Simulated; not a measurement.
# Po⁷³⁺ in [Ne] 3s1: an all-electron calculation

One table from this session's results is given with a row withheld; the runs are named, their logs left out.

The numbers are computed with a radial shooting solver on a logarithmic mesh, Libxc functionals (scalar-relativistic Kohn-Sham, PW91, spin-unpolarised, spherical densities, finite nucleus), except any that are marked as measured or tabulated.

### Starting point

* element: polonium (Z = 84)
* charge: +73
* electrons: 11
* configuration: [Ne] 3s1
* nuclear rms radius: 5.5628 fm

The outer shells:

Po⁷³⁺
```
[Ne] core
3s [↑ ]
```

Set-up of the first run:

Settings of this run:

```text
Z 84
configuration [Ne] 3s1 3p0 4s0 3d0 4f0
relativity scalar-relativistic
functional pw91,pw91
spin unpolarised
nucleus finite rms 5.5628 fm
c 137.035999084
```

Launch:

```bash
$ python run_ks.py task.json out
```

This one command runs every case of the session in turn.

One table of the session follows, with a row left open; its other results are not shown here.

It belongs to the step «Radial structure». Sizes of the orbitals, from the radial functions (bohr):

| level | <r> | outermost maximum (interpolated) | 90 % within | nodes |
| --- | --- | --- | --- | --- |
| 1s | 0.01553 | 0.00948 | 0.0285 | 0 |
| 2s | 0.06451 | 0.0549 | 0.100 | 1 |
| 2p | 0.05863 | 0.0458 | 0.0954 | 0 |
| 3s | 0.1550 | 0.147 | 0.225 | 2 |
| 3p | 0.1537 | 0.146 | 0.228 | 1 |
| 3d | 0.1357 | 0.115 | 0.206 | 0 |
| 4s | 0.2859 | 0.290 | 0.403 | 3 |
| 4f | ? | ? | ? | ? |

Estimate the missing values for 4f.

The run gave: <r>: 0.2401; outermost maximum (interpolated): 0.213; 90 % within: 0.347; nodes: 0. In the column «<r>» it lies between 3s (0.1550) and 4s (0.2859).

Caveats from the session: Spin polarisation and multiplet splitting are left out.

The run behind this took 0.07 s (wall time) on one thread of Intel Xeon Platinum 8375C. The host was shared with other jobs, which can slow a run.
